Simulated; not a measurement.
# Ta2S2N: one candidate of a structure search

The task: take a trial cell of Ta2S2N to zero force and stress.

Method: DFT PBE, scalar-relativistic, plane waves, PAW.

### Step 1. The starting structure

The structure is tetragonal, space group P4/mmm (No. 123). Conventional cell: a = 4.457 Å, b = 4.457 Å, c = 18.000 Å, α = 90.00°, β = 90.00°, γ = 90.00°. Around Ta (site symmetry mmm) lie 2 N at 2.23 Å and 4 S at 2.83 Å. Around S (site symmetry 4mm) lie 4 Ta at 2.83 Å. Around N (site symmetry 4/mmm) lie 4 Ta at 2.23 Å.

Coordinates:

```
CELL_PARAMETERS angstrom
4.45706 0.00000 0.00000
0.00000 4.45706 0.00000
0.00000 0.00000 18.00000
ATOMIC_POSITIONS crystal
Ta 0.00000 0.50000 0.50000
Ta 0.50000 0.00000 0.50000
S 0.50000 0.50000 0.40292
S 0.50000 0.50000 0.59708
N 0.00000 0.00000 0.50000
```

Recipe of the guess: species swapped into a sheet modelled on a layer of V2S2O, with N on the O sites and Ta on the V sites. Its size is a rough estimate.

Only a and b are periodic; c spans vacuum, so the box's volume, pressure and space group aren't properties of the sheet.

### Step 2. The guess as it stands, on a coarse mesh

The input, input.yaml:

```yaml
crystal:
  lattice:
    - [4.457063, 0.0, 0.0]
    - [0.0, 4.457063, 0.0]
    - [0.0, 0.0, 18.0]
  atoms:
    - { symbol: Ta, position: [0.0, 0.5, 0.5] }
    - { symbol: Ta, position: [0.5, 0.0, 0.5] }
    - { symbol: S, position: [0.5, 0.5, 0.40291673] }
    - { symbol: S, position: [0.5, 0.5, 0.59708327] }
    - { symbol: "N", position: [0.0, 0.0, 0.5] }
  periodic: [true, true, false]
basis:
  ecutwfc: 420
kpoints:
  mp_grid: { grid: [4, 4, 1] }
hamiltonian:
  xc: pbe
scf:
  occupations: { method: gaussian, width: 0.1 }
  lower_state_search: "off"
output:
  forces: true
  stress: true
  eigenvalues: true
```

On the command line:

```
> dft run input.yaml --threads 1 --pin off --max-ram 2048MiB --backend cpu --events-out ev --progress --plain --runs-dir out
```

Output (excerpt; [...] marks lines left out):

```text
Warning: crystal.periodic: the lattice vector that does not repeat stood 0.000° off the slab's normal, 18.000 Å along it as the deck builds it. The run solves the slab on a vector along the normal, 30.790 Å long, with every atom where it was (on the deck's vector they left 14.51 Å outside [...]
Warning: RAYON_NUM_THREADS=1 ignored (pool sized by the plan → 1); use --threads N
[...]
Pseudopotentials: kind: paw
Pseudopotential: Ta, paw, valence charge 13, recommended cutoff 420 eV (normal), Ta.paw
Pseudopotential: S, paw, valence charge 6, recommended cutoff 420 eV (normal), S.paw
Pseudopotential: N, paw, valence charge 5, recommended cutoff 420 eV (normal), N.paw
Functional definition: PBE
[...]
Crystal: 5 atoms, lattice volume = 611.656 Å³
[...]
SCF iter   8: F=-22054.467479 eV  HF=-22054.467479 eV  |F-HF|=1.33e-7  |Δ(HF+E_count)|=   2.94e-7  Δρ=2.00e-6  dr2=2.44e-8  ethr=2.33e-10  ⟨swp⟩=16.5  Hψ=1075  notcnv=0
[...]
SCF converged after 8 iterations
Free energy (F): -22054.467479 eV
[...]
E sigma→0 (E₀):  -22054.459113 eV
Entropy (-TS):   -0.016732 eV (-3.346 meV/atom)
Fermi energy:    -5.241527 eV
[...]
--- Forces (eV/Å), atoms counted from 1 ---
  atom   1  Ta     0.00000000     0.00000000     0.00000000
  atom   2  Ta     0.00000000    -0.00000000     0.00000000
  atom   3  S     -0.00000000     0.00000000     2.17148991
  atom   4  S     -0.00000000     0.00000000    -2.17148991
  atom   5  N      0.00000000     0.00000000     0.00000000
[...]
--- 2D stress c σ (N/m, compression-positive) ---
      -15.913952      -0.000000       0.000000
       -0.000000     -15.913952       0.000000
        0.000000       0.000000       0.000000
  P = ½ c Tr σ = -15.9140 N/m
--- Band table (eV; the first three rows and the last of 6) ---
[...]
```

It took 7 s on 1 thread of Arm Neoverse V2, shared host; peak memory 0.61 GiB.

Read-out: largest force 2.17 eV/Å, gap on this mesh none (metal). A cheap, loose relaxation comes first.

### Step 3. Spin check on a coarse mesh

input.yaml: that of step 2 with these lines changed.

```diff
@@ -6,4 +6,4 @@
   atoms:
-    - { symbol: Ta, position: [0.0, 0.5, 0.5] }
-    - { symbol: Ta, position: [0.5, 0.0, 0.5] }
+    - { symbol: Ta, position: [0.0, 0.5, 0.5], spin: 1.0 }
+    - { symbol: Ta, position: [0.5, 0.0, 0.5], spin: 1.0 }
     - { symbol: S, position: [0.5, 0.5, 0.40291673] }
@@ -25 +25,4 @@
   eigenvalues: true
+  populations: true
+magnetization:
+  spin_polarized: true
```

On the command line:

```
> dft run input.yaml --threads 1 --pin off --max-ram 2048MiB --backend cpu --events-out ev --progress --plain --runs-dir out
```

Output (excerpt; [...] marks lines left out):

```text
[...]
SCF converged after 18 iterations
Magnetization: 0.8650 μB (21.9325 up, 21.0675 down)
Absolute magnetization: 1.0693 μB (∫|ρ↑−ρ↓|, with the PAW one-centre terms)
Spin contamination: 0.0179 ħ² per cell (⟨S²⟩ above its minimum at these occupations)
[...]
       -0.000000     -15.554213      -0.000000
        0.000000       0.000000       0.000000
  P = ½ c Tr σ = -15.5542 N/m
--- Band table (eV; the first three rows and the last of 12) ---
[...]
--- Löwdin populations: 5 sites ---
  site symbol       q [e]    m [muB]
     0     Ta     12.0970     0.4796
     1     Ta     12.0970     0.4796
     2      S      6.3756    -0.0347
     3      S      6.3756    -0.0347
     4      N      5.7963    -0.0411
  spilling = 0.006007 (of n_electrons = 43.000000)
```

Run time: 27 s. Hardware: 1 thread of Arm Neoverse V2, shared host; peak memory 0.79 GiB.

Per atom:

| atom | moment in the atom's sphere (μB) | Löwdin electrons |
| --- | --- | --- |
| Ta1 | 0.20 | 12.10 |
| Ta2 | 0.20 | 12.10 |
| S3 | -0.02 | 6.38 |
| S4 | -0.02 | 6.38 |
| N5 | -0.03 | 5.80 |

The Löwdin counts miss 0.26 of the 43 electrons, which the atomic orbitals do not span, so they are no charges.

The same cell is solved with trial moments on Ta. The largest site moment that stays is 0.20 μB and the cell's total 0.87 μB. The workflow keeps spin only above 0.25 μB on a site, so the next run goes without spin, although a moment survived, so a magnetic state may lie a little lower.

(Continued in part 2 of 3.)
